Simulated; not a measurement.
# Ba2NCl: symmetry broken, then relaxed

The task, for Ba2NCl: break the symmetry and see whether a relaxation comes back.

Program: an electronic-structure code. Level of theory: DFT PBE, scalar-relativistic, plane waves, PAW. These are calculated values, not measurements.

1 further run of the same task is left out (set aside as unsound or not needed).

## (1) Starting point

It takes space group R-3m (No. 166, trigonal). The conventional cell has a = 4.123 Å, b = 4.123 Å, c = 22.978 Å, α = 90.00°, β = 90.00°, γ = 120.00°. Around Ba (site symmetry 3m) lie 3 N at 2.80 Å and 3 Cl at 3.35 Å. N (site symmetry -3m) is surrounded by 6 Ba at 2.80 Å. Cl (site symmetry -3m) is surrounded by 6 Ba at 3.35 Å.

As a file:

```
Ba N Cl
1.0
     2.06143    1.19017    7.65929
    -2.06143    1.19017    7.65929
     0.00000   -2.38033    7.65929
Ba N Cl
2 1 1
Cartesian
  0.0000 0.0000 5.3062
  0.0000 0.0000 17.6717
  0.0000 0.0000 11.4889
  0.0000 0.0000 0.0000
```

It goes back to an entry of the Materials Project, which need not be the stable form.

It is the result of an earlier relaxation at this level (volume 28.19 Å³/atom; gap on the mesh: 1.10 eV).

## (2) The reference cell

Reference values: F = -13367.9442 eV; pressure 0.01 GPa; largest force 0.001 eV/Å; gap on the mesh 1.10 eV. It was computed beforehand with the settings of the runs below.

## (3) Breaking the symmetry

All atoms moved at random, sigma 0.02 Å a component, cell strained at random, sigma 0.06. Displacements in the unstrained cell, with the mean shift removed:

| atom | ux (Å) | uy (Å) | uz (Å) |
| --- | --- | --- | --- |
| Ba1 | -0.012 | 0.009 | 0.005 |
| Ba2 | -0.035 | -0.021 | -0.004 |
| N3 | 0.022 | -0.011 | 0.015 |
| Cl4 | 0.024 | 0.023 | -0.015 |

Strain (xx, yy, zz, yz, xz, xy; engineering shear): (0.0050, -0.0290, 0.0251, -0.0327, 0.0124, 0.0457).

## (4) Single point of the disturbed structure

input.yaml

```yaml
crystal:
  lattice:
    - [2.1462967726, 1.077667608, 7.8447029762]
    - [-1.99727882, 0.983441649, 7.819237782]
    - [-0.0070930979, -2.4362981974, 7.8902704651]
  atoms:
    - { symbol: Ba, position: [0.2296056621, 0.2353126571, 0.2284934367] }
    - { symbol: Ba, position: [0.7574897501, 0.7743095954, 0.7748399903] }
    - { symbol: "N", position: [0.5045048677, 0.4936794422, 0.5037855024] }
    - { symbol: Cl, position: [0.0083997202, -0.0033016947, -0.0071189293] }
basis:
  ecutwfc: 420
kpoints:
  mp_grid: { grid: [6, 6, 6] }
hamiltonian:
  xc: pbe
scf:
  occupations: { method: gaussian, width: 0.05 }
output:
  forces: true
  stress: true
  eigenvalues: true
```

Started as:

```console
dft run input.yaml --threads 1 --pin off --max-ram 2560MiB --backend cpu --events-out ev --progress --plain --runs-dir out
```

Output (excerpt; [...] marks lines left out):

```text
Warning: RAYON_NUM_THREADS=1 ignored (pool sized by the plan → 1); use --threads N
[...]
Pseudopotentials: kind: paw
Pseudopotential: Ba, paw, valence charge 10, recommended cutoff 420 eV (normal), Ba.paw
Pseudopotential: N, paw, valence charge 5, recommended cutoff 420 eV (normal), N.paw
Pseudopotential: Cl, paw, valence charge 7, recommended cutoff 420 eV (normal), Cl.paw
Functional definition: PBE
[...]
Crystal: 4 atoms, lattice volume = 112.691 Å³
Basis set: ecut = 420 eV, 2197 PW (Γ), FFT grids on a1−a3, a2−a3, a2, exchange–correlation on 60×54×120 points (8 copies of the dense FFT grid, shifted against one another)
Bands: 20, of which v1, the nominal top of the filled ones, is band 16 counted from 1 (15 counted from 0)
[...]
E sigma→0 (E₀):  -13367.893746 eV
Fermi energy:    8.327758 eV
[...]
--- Forces (eV/Å), atoms counted from 1 ---
  atom   1  Ba     0.04897619     0.08351512    -0.15329072
  atom   2  Ba    -0.01675112    -0.09262658     0.17397691
  atom   3  N     -0.00521568     0.02304701    -0.08758597
  atom   4  Cl    -0.02701133    -0.01393024     0.06701674
[...]
--- Stress (GPa, compression-positive) ---
       -0.018883      -1.010825      -0.399014
       -1.010824       1.060872       0.638806
       -0.399013       0.638806      -1.466926
  P = ⅓ Tr σ = -0.1416 GPa (-1.416 kbar)
--- Band table (eV; the first three rows and the last of 112) ---
  k-point 0: bands = ["-19.2709", "-19.1135", "-8.2382", "-5.3598", "-4.1761", "-4.1535", "-4.0826", "-4.0256", "-3.9717", "-2.0641", "3.3227", "4.0791", "4.2395", "6.6261", "7.1682", "7.3797", "9.4781", "10.5608", "10.9467", "11.3834"]
[...]
```

It took 25 s on 1 thread of Arm Neoverse V1, shared host; peak memory 0.47 GiB.

## (5) Variant: ecutwfc 18.4 Ry, ecutrho_ratio 6, xc_grid 2

Changes to input.yaml since step 4:

```diff
@@ -11,3 +11,5 @@
 basis:
-  ecutwfc: 420
+  ecutwfc: "18.4 Ry"
+  ecutrho_ratio: 6
+  xc_grid: 2
 kpoints:
@@ -20,3 +22,3 @@
   forces: true
+  eigenvalues: true
   stress: true
-  eigenvalues: true
```

Started as:

```console
dft run input.yaml --threads 1 --pin off --max-ram 2560MiB --backend cpu --events-out ev --progress --plain --runs-dir out
```

Output:

```text
Warning: basis.ecutwfc = 250.34475346308957 eV is below the records' recommended 420 eV, and the density's cutoff is lower with it unless basis.ecutrho_ratio is high enough to keep the records' density cutoff: compare with a run at a higher cutoff
Warning: basis.ecutrho_ratio = 6 (ecutrho = 1502.0685207785375 eV) is below the records' recommended 1680 eV
Warning: RAYON_NUM_THREADS=1 ignored (pool sized by the plan → 1); use --threads N
basis.fft_grid_basis auto: the FFT boxes are laid along the combinations [[1, 0, -1], [0, 1, -1], [0, 1, 0]] of the cell's own vectors, 4.122, 3.957 and 8.130 Å long. The dense box has 27×27×54 points. Along the cell's own vectors, as sized, it would have 54×54×54, 4.00 times as many. basis.fft_grid_basis: typed keeps the cell's own vectors: state it where this run's energies or levels are differenced outside the engine with another run's, or held beside a run that keeps those vectors.
Engine: dft, aarch64-unknown-linux-gnu
[... 5 set-up lines as earlier in the session ...]
  parameter kappa = 0.804
  parameter beta = 0.06672455060314922
  exchange = pbe_x(kappa = kappa, mu = beta*pi^2/3)
  correlation = pbe_c(beta = beta)
Crystal: 4 atoms, lattice volume = 112.691 Å³
Basis set: ecut = 250.34475346308957 eV, 1015 PW (Γ), FFT grids on a1−a3, a2−a3, a2, exchange–correlation on 54×54×108 points (8 copies of the dense FFT grid, shifted against one another)
Bands: 20, of which v1, the nominal top of the filled ones, is band 16 counted from 1 (15 counted from 0)
Symmetry: 1 space group operations
Space group: P1 (ITA 1), of the structure as read, at distance tolerance 4.8e-5 Å
k-points: 112 of 216 (time reversal used)
Non-local potential: Ba, projectors of the file, l = 0: 3, l = 1: 2, l = 2: 2, l = 3: 2
Non-local potential: N, projectors of the file, l = 0: 2, l = 1: 2, l = 2: 1
Non-local potential: Cl, projectors of the file, l = 0: 2, l = 1: 2, l = 2: 2
PAW form: soft (Blöchl's): semilocal exchange-correlation on the pseudo side does not see the compensation charge
PAW one-centre angular grid: Ba, 194 points (default); XC on 64 Gauss nodes
PAW one-centre angular grid: N, 110 points (default); XC on 64 Gauss nodes
PAW one-centre angular grid: Cl, 110 points (default); XC on 64 Gauss nodes
Initial density: superposition of atomic densities (neutral atoms: chi_scale 0, normalization atom), corrected by the library's trained network
Initial wavefunctions: pseudopotential atomic-orbital guess
Functional: x = pbe(κ = 0.804, μ = 0.2195149727645171), c = pbe(β = 0.06672455060314922)
SCF iter   1: F=—  HF=-13366.716450 eV  |F-HF|=—  |Δ(HF+E_count)|=         —  Δρ=1.41e-2  dr2=1.58e-1  ethr=1.77e-3  ⟨swp⟩=7.1  Hψ=11420  notcnv=0
preconditioner: auto → Resta (q_TF=auto, 2.212 Å⁻¹)  ε∞=3.7  [insulator: Δε(μ)=0.864 eV  Ē_g=11.318 eV  σ=0.050 eV  W_gap=1.00  n_scr=24 (ndim 8)  ℏωp=18.5 eV  f_vac=0.015  D(μ)=0.00/eV (n_scr^D=0)  ε∞_Penn≈3.7]
SCF iter   2: F=—  HF=-13366.712802 eV  |F-HF|=—  |Δ(HF+E_count)|=   3.65e-3  Δρ=7.83e-3  dr2=8.65e-2  ethr=4.95e-4  ⟨swp⟩=2.1  Hψ=4377  notcnv=0
SCF iter   3: F=—  HF=-13366.702252 eV  |F-HF|=—  |Δ(HF+E_count)|=   1.05e-2  Δρ=3.70e-3  dr2=3.87e-3  ethr=2.70e-4  ⟨swp⟩=2.0  Hψ=3303  notcnv=0
SCF iter   4: F=—  HF=-13366.705377 eV  |F-HF|=—  |Δ(HF+E_count)|=   3.12e-3  Δρ=1.85e-4  dr2=1.14e-4  ethr=1.21e-5  ⟨swp⟩=2.0  Hψ=3700  notcnv=0
SCF iter   5: F=—  HF=-13366.705397 eV  |F-HF|=—  |Δ(HF+E_count)|=   2.03e-5  Δρ=8.36e-5  dr2=1.61e-5  ethr=3.57e-7  ⟨swp⟩=2.2  Hψ=3496  notcnv=0
SCF iter   6: F=—  HF=-13366.705407 eV  |F-HF|=—  |Δ(HF+E_count)|=   1.03e-5  Δρ=2.28e-5  dr2=1.02e-6  ethr=5.04e-8  ⟨swp⟩=2.8  Hψ=3624  notcnv=0
SCF iter   7: F=-13366.705408 eV  HF=-13366.705408 eV  |F-HF|=9.13e-9  |Δ(HF+E_count)|=   5.67e-7  Δρ=5.74e-6  dr2=7.31e-8  ethr=3.13e-10  ⟨swp⟩=5.7  Hψ=10583  notcnv=0
SCF 1 converged in 7 iterations: F = -13366.705408 eV  dr2 = 7.31e-8
SCF converged after 7 iterations
Free energy (F): -13366.705408 eV
Harris-Foulkes:  -13366.705408 eV  (|F-HF|=9.13e-9)
Internal energy: -13366.705408 eV  (E = F + TS)
E sigma→0 (E₀):  -13366.705408 eV
Fermi energy:    8.345480 eV
--- Per-component energies (eV) ---
  E_band       = -86.426803
  E_kinetic    = 629.839314
  E_local      = -1021.407204  (includes V_loc(G=0)·N_el)
  E_nonlocal   = 185.205492
  E_hartree    = 339.442819
  E_xc         = -506.269486
  E_vxc        = -473.476656  (∫ρ·V_xc dr)
  E_paw        = -11236.491218  (= ΣΔE_a)
  E_vpaw       = -85.475037  (= ΣTr[D̂ρ^β])
  E_aug_tail   = 0.000174  (compensation charges beyond the density's cutoff)
  E_ewald      = -1757.025300
  E_smearing   = -0.000000  (= −TS)
  E_closure    = 0.000000  (closes the sum)
  Σ components = -13366.705408   (vs F -13366.705408, Δ=0.00e0)
--- Forces (eV/Å), atoms counted from 1 ---
  atom   1  Ba     0.03123829     0.08125344    -0.07850223
  atom   2  Ba     0.02674891    -0.08610799     0.11628871
  atom   3  N     -0.03035045     0.01810477    -0.10332189
  atom   4  Cl    -0.02763209    -0.01325541     0.06525398
  max |Σ_I F_I| component: 2.81e-4 eV/Å
--- Stress (GPa, compression-positive) ---
        0.388337      -1.062317      -0.511305
       -1.062317       1.462664       0.597112
       -0.511305       0.597112      -1.126725
  P = ⅓ Tr σ = 0.2414 GPa (2.414 kbar)
--- Band table (eV; the first three rows and the last of 112) ---
  k-point 0: bands = ["-19.2694", "-19.1132", "-8.2281", "-5.4151", "-4.1776", "-4.1532", "-4.0831", "-4.0267", "-3.9718", "-2.2394", "3.3370", "4.0953", "4.2576", "6.6347", "7.1721", "7.4001", "9.4757", "10.5766", "10.9629", "11.4244"]
  k-point 1: bands = ["-19.2350", "-19.0944", "-8.1757", "-5.4608", "-4.4441", "-4.2304", "-4.1545", "-4.0925", "-4.0499", "-2.2162", "3.3816", "3.9181", "4.0631", "6.8658", "7.1853", "7.3241", "10.1642", "10.4687", "11.0934", "11.5884"]
  k-point 2: bands = ["-19.1653", "-19.0578", "-8.0766", "-5.6210", "-4.8638", "-4.3799", "-4.3320", "-4.1590", "-4.1150", "-2.2952", "3.3387", "3.4642", "3.9344", "6.9070", "7.3714", "7.5416", "9.6191", "11.0056", "11.3567", "11.6904"]
  k-point 111: bands = ["-19.2662", "-19.1170", "-8.2039", "-5.5669", "-4.1783", "-4.0845", "-4.0269", "-3.9770", "-3.9405", "-2.3168", "3.3516", "4.1065", "4.2659", "6.3962", "7.0979", "7.3384", "10.4505", "10.6113", "11.1713", "11.2901"]
```

Wall time 14 s (1 thread of Arm Neoverse V1, shared host); peak memory 0.41 GiB.

| run | ending | energy change | pressure (GPa) | gap (eV) | force (eV/Å) | cycles | time |
| --- | --- | --- | --- | --- | --- | --- | --- |
| step 4 | converged | 0 | -0.1 | 1.05 | 0.20 | 7 | 25 s |
| variant | converged | +297.1 meV/atom | 0.2 | 1.04 | 0.15 | 7 | 14 s |

Changing the cutoff and numerical grids moves the energy by +297.1 meV/atom, and the pressure goes from -0.1 to 0.2 GPa and the largest force goes from 0.20 to 0.15 eV/Å. The log warns that the cutoff is under what these potentials recommend, so the shift holds truncation error. Cost: 14 s against 25 s. These settings are too coarse to quote as the system's properties.

(Part 1 of 3 ends here.)
